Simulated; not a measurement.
# LiAl2Si2B2: a trial structure relaxed, part 2 of 4

Aim: relax a trial structure of LiAl2Si2B2 and see where it ends.

DFT PBE+D3(BJ), scalar-relativistic, plane waves, PAW. The steps go on from the part before.

## 3. Rough relaxation on the coarse mesh

File input.yaml:

```yaml
crystal:
  lattice:
    - [5.34174562, 0.0, 0.0]
    - [-2.67087281, 4.6260874, 0.0]
    - [0.0, 0.0, 10.6346435]
  atoms:
    - { symbol: Li, position: [0.0, 0.0, 0.35189913] }
    - { symbol: Al, position: [0.66666667, 0.33333333, 0.04699682] }
    - { symbol: Al, position: [0.0, 0.0, 0.50233148] }
    - { symbol: Si, position: [0.33333333, 0.66666667, 0.0] }
    - { symbol: Si, position: [0.33333333, 0.66666667, 0.45533466] }
    - { symbol: B, position: [0.66666667, 0.33333333, 0.24846359] }
    - { symbol: B, position: [0.0, 0.0, 0.70379825] }
basis:
  ecutwfc: 420
kpoints:
  mp_grid: { grid: [6, 6, 2] }
hamiltonian:
  xc: pbe
  dispersion: d3bj
scf:
  occupations: { method: gaussian, width: 0.1 }
  lower_state_search: "off"
output:
  forces: true
  stress: true
  eigenvalues: true
relax:
  adjacent_minimum: "off"
  f_tol: 0.04
  max_steps: 70
  cell: { stress_tol: 0.4 }
```

Started as:

```
dft run input.yaml --threads 1 --pin off --max-ram 2560MiB --backend cpu --events-out ev --progress --plain --runs-dir out
```

Log:

```text
Warning: RAYON_NUM_THREADS=1 ignored (pool sized by the plan → 1); use --threads N
Engine: dft, aarch64-unknown-linux-gnu
Pseudopotentials: kind: paw
Pseudopotential: Li, paw, valence charge 3, recommended cutoff 420 eV (normal), Li.paw
Pseudopotential: Al, paw, valence charge 3, recommended cutoff 420 eV (normal), Al.paw
Pseudopotential: Si, paw, valence charge 4, recommended cutoff 420 eV (normal), Si.paw
Pseudopotential: B, paw, valence charge 3, recommended cutoff 420 eV (normal), B.paw
Functional definition: PBE
  parameter kappa = 0.804
  parameter beta = 0.06672455060314922
  exchange = pbe_x(kappa = kappa, mu = beta*pi^2/3)
  correlation = pbe_c(beta = beta)
Crystal: 7 atoms, lattice volume = 262.797 Å³
Basis set: ecut = 420 eV, 5093 PW (Γ), exchange–correlation on 72×72×144 points (8 copies of the dense FFT grid, shifted against one another)
Bands: 19, of which v1, the nominal top of the filled ones, is band 12 counted from 1 (11 counted from 0)
Symmetry: 6 space group operations
Space group: P3m1 (ITA 156), of the structure as read, at distance tolerance 6.4e-5 Å
k-points: 14 of 72 (time reversal used)
Non-local potential: Li, projectors of the file, l = 0: 3, l = 1: 2, l = 2: 1
Non-local potential: Al, projectors of the file, l = 0: 2, l = 1: 2, l = 2: 1
Non-local potential: Si, projectors of the file, l = 0: 2, l = 1: 2, l = 2: 2
Non-local potential: B, projectors of the file, l = 0: 2, l = 1: 2, l = 2: 1
PAW form: soft (Blöchl's): semilocal exchange-correlation on the pseudo side does not see the compensation charge
PAW one-centre angular grid: Li, 110 points (default); XC on 64 Gauss nodes
PAW one-centre angular grid: Al, 110 points (default); XC on 64 Gauss nodes
PAW one-centre angular grid: Si, 110 points (default); XC on 64 Gauss nodes
PAW one-centre angular grid: B, 110 points (default); XC on 64 Gauss nodes
Initial density: superposition of atomic densities (neutral atoms: chi_scale 0, normalization atom), corrected by the library's trained network
Initial wavefunctions: pseudopotential atomic-orbital guess
Functional: x = pbe(κ = 0.804, μ = 0.2195149727645171), c = pbe(β = 0.06672455060314922)
SCF iter   1: F=—  HF=-2845.736530 eV  |F-HF|=—  |Δ(HF+E_count)|=         —  Δρ=5.10e-3  dr2=2.90e-1  ethr=1.77e-3  ⟨swp⟩=7.4  Hψ=1623  notcnv=0
preconditioner: auto → LDOS  [metal: Δε(μ)=0.024 eV  Ē_g=4.502 eV  σ=0.100 eV  W_gap=0.14  n_scr=36 (ndim 8)  ℏωp=10.5 eV  f_vac=0.035  D(μ)=5.10/eV (n_scr^D=36)  β→1.0]
SCF iter   2: F=—  HF=-2845.711879 eV  |F-HF|=—  |Δ(HF+E_count)|=   2.47e-2  Δρ=1.93e-3  dr2=3.41e-2  ethr=1.26e-3  ⟨swp⟩=1.8  Hψ=402  notcnv=0  defer=7
SCF iter   3: F=—  HF=-2845.711531 eV  |F-HF|=—  |Δ(HF+E_count)|=   3.48e-4  Δρ=6.76e-4  dr2=3.72e-3  ethr=1.48e-4  ⟨swp⟩=2.3  Hψ=342  notcnv=0  defer=17
SCF iter   4: F=—  HF=-2845.711395 eV  |F-HF|=—  |Δ(HF+E_count)|=   1.36e-4  Δρ=2.10e-4  dr2=2.96e-4  ethr=1.62e-5  ⟨swp⟩=2.4  Hψ=367  notcnv=0  defer=17
SCF iter   5: F=—  HF=-2845.711388 eV  |F-HF|=—  |Δ(HF+E_count)|=   7.32e-6  Δρ=6.36e-5  dr2=2.56e-5  ethr=1.29e-6  ⟨swp⟩=2.4  Hψ=377  notcnv=0  defer=17
SCF iter   6: F=—  HF=-2845.711365 eV  |F-HF|=—  |Δ(HF+E_count)|=   2.30e-5  Δρ=1.81e-5  dr2=1.53e-6  ethr=1.11e-7  ⟨swp⟩=2.5  Hψ=391  notcnv=0  defer=11
SCF iter   7: F=—  HF=-2845.711365 eV  |F-HF|=—  |Δ(HF+E_count)|=   1.58e-7  Δρ=4.34e-6  dr2=1.12e-7  ethr=6.66e-9  ⟨swp⟩=2.9  Hψ=447  notcnv=0  defer=11
SCF iter   8: F=-2845.711365 eV  HF=-2845.711365 eV  |F-HF|=2.12e-10  |Δ(HF+E_count)|=   2.72e-9  Δρ=1.01e-6  dr2=5.88e-9  ethr=4.35e-10  ⟨swp⟩=9.4  Hψ=1249  notcnv=0
SCF 1 converged in 8 iterations: F = -2845.711365 eV  dr2 = 5.88e-9
relax step   1: F+E_penalty+E_count = -2845.71136517 eV  Δ(F+E_penalty+E_count) = +0.000e0 eV  max|allowed force component| = 1.073e1 eV/Å  Δτ_max = 0.0000 Å  P = -3.547 GPa  Ω = 262.797 Å³  (8 SCF iters, dr2 threshold 1.00e-7 eV, accepted)
[... from here on, the SCF cycles and remarks between the steps are left out ...]
relax step   2: F+E_penalty+E_count = -2848.50182308 eV  Δ(F+E_penalty+E_count) = -2.790e0 eV  max|allowed force component| = 8.136e0 eV/Å  Δτ_max = 0.1405 Å  P = -4.945 GPa  Ω = 232.668 Å³  energy of the carried Pulay correction = +3.381e-3 eV  (7 SCF iters, dr2 threshold 7.00e-7 eV, accepted)
relax step   3: F+E_penalty+E_count = -2851.36476635 eV  Δ(F+E_penalty+E_count) = -2.863e0 eV  max|allowed force component| = 4.770e0 eV/Å  Δτ_max = 0.1697 Å  P = -6.523 GPa  Ω = 207.345 Å³  energy of the carried Pulay correction = +6.560e-3 eV  (8 SCF iters, dr2 threshold 7.00e-7 eV, accepted)
relax step   4: F+E_penalty+E_count = -2853.59587133 eV  Δ(F+E_penalty+E_count) = -2.231e0 eV  max|allowed force component| = 2.673e0 eV/Å  Δτ_max = 0.1751 Å  P = -6.775 GPa  Ω = 183.475 Å³  energy of the carried Pulay correction = +9.888e-3 eV  (8 SCF iters, dr2 threshold 7.00e-7 eV, accepted)
relax step   5: F+E_penalty+E_count = -2855.33887492 eV  Δ(F+E_penalty+E_count) = -1.743e0 eV  max|allowed force component| = 1.711e0 eV/Å  Δτ_max = 0.1776 Å  P = -6.744 GPa  Ω = 159.835 Å³  energy of the carried Pulay correction = +1.355e-2 eV  (7 SCF iters, dr2 threshold 7.00e-7 eV, accepted)
relax step   6: F+E_penalty+E_count = -2856.78520931 eV  Δ(F+E_penalty+E_count) = -1.446e0 eV  max|allowed force component| = 1.093e0 eV/Å  Δτ_max = 0.1946 Å  P = -3.998 GPa  Ω = 137.790 Å³  energy of the carried Pulay correction = +1.735e-2 eV  (8 SCF iters, dr2 threshold 7.00e-7 eV, accepted)
relax step   7: F+E_penalty+E_count = -2857.99476013 eV  Δ(F+E_penalty+E_count) = -1.210e0 eV  max|allowed force component| = 1.873e0 eV/Å  Δτ_max = 0.1955 Å  P = -4.334 GPa  Ω = 126.596 Å³  energy of the carried Pulay correction = +1.943e-2 eV  (7 SCF iters, dr2 threshold 7.00e-7 eV, accepted)
relax step   8: F+E_penalty+E_count = -2859.04116228 eV  Δ(F+E_penalty+E_count) = -1.046e0 eV  max|allowed force component| = 2.423e0 eV/Å  Δτ_max = 0.1950 Å  P = -4.958 GPa  Ω = 118.176 Å³  energy of the carried Pulay correction = +2.107e-2 eV  (8 SCF iters, dr2 threshold 7.00e-7 eV, accepted)
relax step   9: F+E_penalty+E_count = -2860.06154195 eV  Δ(F+E_penalty+E_count) = -1.020e0 eV  max|allowed force component| = 2.858e0 eV/Å  Δτ_max = 0.1947 Å  P = -5.069 GPa  Ω = 110.344 Å³  energy of the carried Pulay correction = +2.265e-2 eV  (7 SCF iters, dr2 threshold 7.00e-7 eV, accepted)
relax step  10: F+E_penalty+E_count = -2860.85858558 eV  Δ(F+E_penalty+E_count) = -7.970e-1 eV  max|allowed force component| = 2.465e0 eV/Å  Δτ_max = 0.1939 Å  P = -3.721 GPa  Ω = 105.732 Å³  energy of the carried Pulay correction = +2.361e-2 eV  (7 SCF iters, dr2 threshold 7.00e-7 eV, accepted)
relax step  11: F+E_penalty+E_count = -2861.56821180 eV  Δ(F+E_penalty+E_count) = -7.096e-1 eV  max|allowed force component| = 2.385e0 eV/Å  Δτ_max = 0.1950 Å  P = -5.217 GPa  Ω = 102.338 Å³  energy of the carried Pulay correction = +2.432e-2 eV  (7 SCF iters, dr2 threshold 7.00e-7 eV, accepted)
relax step  12: F+E_penalty+E_count = -2862.21837501 eV  Δ(F+E_penalty+E_count) = -6.502e-1 eV  max|allowed force component| = 1.611e0 eV/Å  Δτ_max = 0.1997 Å  P = -3.516 GPa  Ω = 98.127 Å³  energy of the carried Pulay correction = +2.522e-2 eV  (7 SCF iters, dr2 threshold 7.00e-7 eV, accepted)
relax step  13: F+E_penalty+E_count = -2862.85610602 eV  Δ(F+E_penalty+E_count) = -6.377e-1 eV  max|allowed force component| = 1.237e0 eV/Å  Δτ_max = 0.1951 Å  P = -1.710 GPa  Ω = 93.963 Å³  energy of the carried Pulay correction = +2.613e-2 eV  (7 SCF iters, dr2 threshold 7.00e-7 eV, accepted)
relax step  14: F+E_penalty+E_count = -2863.29661751 eV  Δ(F+E_penalty+E_count) = -4.405e-1 eV  max|allowed force component| = 4.826e-1 eV/Å  Δτ_max = 0.1917 Å  P = +1.855 GPa  Ω = 90.442 Å³  energy of the carried Pulay correction = +2.691e-2 eV  (7 SCF iters, dr2 threshold 7.00e-7 eV, accepted)
relax step  15: F+E_penalty+E_count = -2863.34691487 eV  Δ(F+E_penalty+E_count) = -5.030e-2 eV  max|allowed force component| = 3.876e-1 eV/Å  Δτ_max = 0.0935 Å  P = +2.490 GPa  Ω = 90.044 Å³  energy of the carried Pulay correction = +2.699e-2 eV  (6 SCF iters, dr2 threshold 7.00e-7 eV, accepted)
relax step  16: F+E_penalty+E_count = -2863.47505878 eV  Δ(F+E_penalty+E_count) = -1.281e-1 eV  max|allowed force component| = 5.297e-1 eV/Å  Δτ_max = 0.1625 Å  P = +0.345 GPa  Ω = 90.934 Å³  energy of the carried Pulay correction = +2.680e-2 eV  (7 SCF iters, dr2 threshold 7.00e-7 eV, accepted)
relax step  17: F+E_penalty+E_count = -2863.57793418 eV  Δ(F+E_penalty+E_count) = -1.029e-1 eV  max|allowed force component| = 9.238e-1 eV/Å  Δτ_max = 0.1348 Å  P = +0.064 GPa  Ω = 91.035 Å³  energy of the carried Pulay correction = +2.677e-2 eV  (6 SCF iters, dr2 threshold 7.00e-7 eV, accepted)
relax step  18: F+E_penalty+E_count = -2863.78159418 eV  Δ(F+E_penalty+E_count) = -2.037e-1 eV  max|allowed force component| = 9.521e-1 eV/Å  Δτ_max = 0.1928 Å  P = -0.117 GPa  Ω = 90.379 Å³  energy of the carried Pulay correction = +2.692e-2 eV  (7 SCF iters, dr2 threshold 7.00e-7 eV, accepted)
relax step  19: F+E_penalty+E_count = -2863.95464678 eV  Δ(F+E_penalty+E_count) = -1.731e-1 eV  max|allowed force component| = 9.143e-1 eV/Å  Δτ_max = 0.1901 Å  P = +0.273 GPa  Ω = 89.503 Å³  energy of the carried Pulay correction = +2.712e-2 eV  (7 SCF iters, dr2 threshold 7.00e-7 eV, accepted)
relax step  20: F+E_penalty+E_count = -2863.88042934 eV  Δ(F+E_penalty+E_count) = +7.422e-2 eV  max|allowed force component| = 1.875e0 eV/Å  Δτ_max = 0.1920 Å  P = +2.380 GPa  Ω = 88.214 Å³  energy of the carried Pulay correction = +2.740e-2 eV  (7 SCF iters, dr2 threshold 7.00e-7 eV, rejected (line search))
relax step  21: F+E_penalty+E_count = -2864.06144339 eV  Δ(F+E_penalty+E_count) = -1.068e-1 eV  max|allowed force component| = 6.542e-1 eV/Å  Δτ_max = 0.0960 Å  P = -0.024 GPa  Ω = 88.388 Å³  energy of the carried Pulay correction = +2.736e-2 eV  (9 SCF iters, accepted)
relax step  22: F+E_penalty+E_count = -2864.12190893 eV  Δ(F+E_penalty+E_count) = -6.047e-2 eV  max|allowed force component| = 2.702e-1 eV/Å  Δτ_max = 0.0976 Å  P = +0.179 GPa  Ω = 87.738 Å³  energy of the carried Pulay correction = +2.751e-2 eV  (6 SCF iters, dr2 threshold 7.00e-7 eV, accepted)
relax step  23: F+E_penalty+E_count = -2864.16806847 eV  Δ(F+E_penalty+E_count) = -4.616e-2 eV  max|allowed force component| = 3.694e-1 eV/Å  Δτ_max = 0.1069 Å  P = +0.564 GPa  Ω = 87.048 Å³  energy of the carried Pulay correction = +2.766e-2 eV  (7 SCF iters, dr2 threshold 7.00e-7 eV, accepted)
relax step  24: F+E_penalty+E_count = -2864.15145104 eV  Δ(F+E_penalty+E_count) = +1.662e-2 eV  max|allowed force component| = 5.306e-1 eV/Å  Δτ_max = 0.1935 Å  P = +0.185 GPa  Ω = 87.300 Å³  energy of the carried Pulay correction = +2.761e-2 eV  (7 SCF iters, dr2 threshold 7.00e-7 eV, rejected (line search))
relax step  25: F+E_penalty+E_count = -2864.18642820 eV  Δ(F+E_penalty+E_count) = -1.836e-2 eV  max|allowed force component| = 6.011e-2 eV/Å  Δτ_max = 0.0926 Å  P = -0.189 GPa  Ω = 87.586 Å³  energy of the carried Pulay correction = +2.754e-2 eV  (8 SCF iters, accepted)
relax step  26: F+E_penalty+E_count = -2864.18708473 eV  Δ(F+E_penalty+E_count) = -6.565e-4 eV  max|allowed force component| = 3.886e-2 eV/Å  Δτ_max = 0.0089 Å  P = +0.080 GPa  Ω = 87.293 Å³  energy of the carried Pulay correction = +2.761e-2 eV  (6 SCF iters, dr2 threshold 7.00e-7 eV, accepted)
relax step  27: F+E_penalty+E_count = -2864.18740372 eV  Δ(F+E_penalty+E_count) = -3.190e-4 eV  max|allowed force component| = 3.351e-3 eV/Å  Δτ_max = 0.0039 Å  P = -0.004 GPa  Ω = 87.375 Å³  energy of the carried Pulay correction = +2.759e-2 eV  (6 SCF iters, dr2 threshold 4.35e-7 eV, accepted)
relax step  28: F+E_penalty+E_count = -2864.18264567 eV  Δ(F+E_penalty+E_count) = +4.758e-3 eV  max|allowed force component| = 2.720e-3 eV/Å  Δτ_max = 0.0000 Å  P = -0.034 GPa  Ω = 87.375 Å³  stress off target by 3.99e-2 GPa  SCF on the basis re-selected at this cell (its energy is not comparable with the rows above)  (6 SCF iters)
basis re-selected at this cell: Δ(F+E_penalty+E_count) = +4.758e-3 eV, ΔP = -0.030 GPa vs the last step (what re-selecting the basis moved, of the pressure what is left beyond the Pulay correction that the steps carried, after the strain that the cell walked since its last selection, with what the two solves' SCF thresholds leave and, on support functions, any second-order correction that the steps lacked; it is no measure of the basis error at this ecutwfc). The dense FFT grid was sized anew with the basis: this SCF ran on 24×24×64 points, the steps before it on 36×36×72, so part of this shift can come from that change (see relax.cell in the input reference). This SCF's stress stands 3.99e-2 GPa from its target on what of the cell is left free (relax.cell.stress_tol is 4.00e-1 GPa) and its largest allowed force component is 2.72e-3 eV/Å (relax.f_tol is 4.00e-2 eV/Å): within both
SCF converged after 6 iterations
Free energy (F): -2864.182646 eV
Harris-Foulkes:  -2864.182646 eV  (|F-HF|=2.01e-10)
Internal energy: -2864.179988 eV  (E = F + TS)
E sigma→0 (E₀):  -2864.181317 eV
Entropy (-TS):   -0.002658 eV (-0.380 meV/atom)
Fermi energy:    8.462864 eV
--- Per-component energies (eV) ---
  E_band       = -8.499579
  E_kinetic    = 251.363915
  E_local      = -273.097811  (includes V_loc(G=0)·N_el)
  E_nonlocal   = 62.557759
  E_hartree    = 112.975555
  E_xc         = -267.451859
  E_vxc        = -245.111774  (∫ρ·V_xc dr)
  E_paw        = -2138.322508  (= ΣΔE_a)
  E_vpaw       = -30.162617  (= ΣTr[D̂ρ^β])
  E_aug_tail   = 0.000014  (compensation charges beyond the density's cutoff)
  E_ewald      = -609.976325
  E_disp       = -2.228728  (pairwise vdW)
  E_smearing   = -0.002658  (= −TS)
  E_closure    = -0.000000  (closes the sum)
  Σ components = -2864.182646   (vs F -2864.182646, Δ=0.00e0)
--- Forces (eV/Å), atoms counted from 1 ---
  atom   1  Li    -0.00000000    -0.00000000    -0.00216912
  atom   2  Al     0.00000000     0.00000000    -0.00272111
  atom   3  Al     0.00000000     0.00000000     0.00238267
  atom   4  Si    -0.00000000    -0.00000000     0.00152999
  atom   5  Si     0.00000000     0.00000000    -0.00058905
  atom   6  B     -0.00000000    -0.00000000     0.00004295
  atom   7  B      0.00000000     0.00000000     0.00151883
  max |Σ_I F_I| component: 4.85e-6 eV/Å
--- Stress (GPa, compression-positive) ---
       -0.039898      -0.000000       0.000000
       -0.000000      -0.039898       0.000000
        0.000000       0.000000      -0.022562
  P = ⅓ Tr σ = -0.0341 GPa (-0.341 kbar)
--- Band table (eV; the first three rows and the last of 14) ---
  k-point 0: bands = ["-36.9832", "-5.0326", "-3.5583", "-0.8442", "2.7345", "3.2503", "7.6264", "7.6264", "8.4110", "8.4110", "9.5705", "10.9999", "11.5161", "11.5161", "12.3347", "12.3347", "13.2087", "14.2197", "14.8422"]
  k-point 1: bands = ["-36.9832", "-5.0090", "-3.6587", "-0.2571", "1.0058", "6.1691", "6.4376", "7.6263", "7.6263", "8.4146", "8.4146", "11.4602", "11.4602", "12.3477", "12.3477", "13.0846", "13.8810", "14.0603", "14.5219"]
  k-point 2: bands = ["-36.9812", "-4.5880", "-3.1432", "-0.3984", "3.1272", "3.6250", "5.3738", "6.3756", "6.7141", "7.5510", "9.2803", "10.4466", "11.0617", "11.5196", "12.1172", "12.2869", "13.4379", "13.9020", "14.4116"]
  k-point 13: bands = ["-36.9744", "-0.1993", "-0.1377", "0.6103", "0.6269", "1.3971", "2.9198", "4.4150", "4.7554", "5.3638", "6.1251", "6.7581", "7.1721", "11.0147", "11.2172", "11.7537", "12.9438", "13.0015", "13.4300"]
--- Relaxed structure (27 steps of the walk, 25 accepted, 1 SCFs on fresh bases) ---
  F+E_penalty+E_count = -2864.18264567 eV   max|allowed force component| = 2.720e-3 eV/Å   (the final SCF, on the basis selected at the relaxed cell)
  cell:  # Å, volume = 87.3749 Å³
    - [3.3269467294372155, 1.070760737460052e-34, -4.283042949840207e-34]
    - [-1.6634733647186077, 2.8812203847301823, -1.269537452532573e-33]
    - [-8.526919502305855e-34, -3.410767800922343e-33, 9.115163713734885]
  atoms:
    - { symbol: Li, position: [-9.642319367034359e-35, 3.074072731838692e-34, 0.21518636152914908] }
    - { symbol: Al, position: [0.6666666666666666, 0.3333333333333333, 0.04580105145869286] }
    - { symbol: Al, position: [-3.947901992157076e-36, -2.407466069311799e-34, 0.6093475085992535] }
    - { symbol: Si, position: [0.3333333333333333, 0.6666666666666666, -0.1711070536460386] }
    - { symbol: Si, position: [0.3333333333333333, 0.6666666666666666, 0.3797040297951783] }
    - { symbol: B, position: [0.6666666666666666, 0.3333333333333333, 0.3054488962970946] }
    - { symbol: B, position: [1.1970248594848057e-34, -2.3380795022086264e-34, 0.9244431359666704] }
```

Wall time 3.5 min (1 thread of Arm Neoverse V1, shared host); peak memory 0.43 GiB.

Relaxation path:

| step | energy from step 1 (eV/cell) | largest force component (eV/Å) | pressure (GPa) | volume (Å³) |
| --- | --- | --- | --- | --- |
| 1 | 0.0000 | 10.7281 | -3.55 | 262.80 |
| 2 | -2.7905 | 8.1364 | -4.94 | 232.67 |
| 3 | -5.6534 | 4.7699 | -6.52 | 207.35 |
| 4 | -7.8845 | 2.6727 | -6.77 | 183.47 |
| 5 | -9.6275 | 1.7113 | -6.74 | 159.83 |
| 6 | -11.0738 | 1.0930 | -4.00 | 137.79 |
| 7 | -12.2834 | 1.8726 | -4.33 | 126.60 |
| 8 | -13.3298 | 2.4229 | -4.96 | 118.18 |
| 9 | -14.3502 | 2.8585 | -5.07 | 110.34 |
| 10 | -15.1472 | 2.4651 | -3.72 | 105.73 |
| 11 | -15.8568 | 2.3849 | -5.22 | 102.34 |
| 12 | -16.5070 | 1.6108 | -3.52 | 98.13 |
| 13 | -17.1447 | 1.2372 | -1.71 | 93.96 |
| 14 | -17.5853 | 0.4826 | 1.86 | 90.44 |
| 15 | -17.6355 | 0.3876 | 2.49 | 90.04 |
| 16 | -17.7637 | 0.5296 | 0.34 | 90.93 |
| 17 | -17.8666 | 0.9238 | 0.06 | 91.04 |
| 18 | -18.0702 | 0.9522 | -0.12 | 90.38 |
| 19 | -18.2433 | 0.9143 | 0.27 | 89.50 |
| 20 | -18.1691 | 1.8745 | 2.38 | 88.21 |
| 21 | -18.3501 | 0.6542 | -0.02 | 88.39 |
| 22 | -18.4105 | 0.2702 | 0.18 | 87.74 |
| 23 | -18.4567 | 0.3694 | 0.56 | 87.05 |
| 24 | -18.4401 | 0.5306 | 0.19 | 87.30 |
| 25 | -18.4751 | 0.0601 | -0.19 | 87.59 |
| 26 | -18.4757 | 0.0389 | 0.08 | 87.29 |
| 27 | -18.4760 | 0.0034 | 0.00 | 87.37 |
| 28 | -18.4713 | 0.0027 | -0.03 | 87.37 |

Step 1 is the start. Step 28 repeats the geometry before it on a plane-wave basis chosen anew for that cell, so its energy need not be comparable with the rows above. Steps 20, 24 were tried and not accepted.

|  | before | after | change |
| --- | --- | --- | --- |
| a (Å) | 5.342 | 3.327 | -37.7 % |
| b (Å) | 5.342 | 3.327 | -37.7 % |
| c (Å) | 10.635 | 9.115 | -14.3 % |
| volume (Å³/atom) | 37.54 | 12.48 | -66.8 % |
| shortest distance (Å) | 1.600 | 2.037 | +27.3 % |
| space group (0.01 Å) | P3m1 | P3m1 | same |

The run keeps the 6 symmetry operations of the start, so it could not have lowered the symmetry.

(Continued in part 3 of 4.)
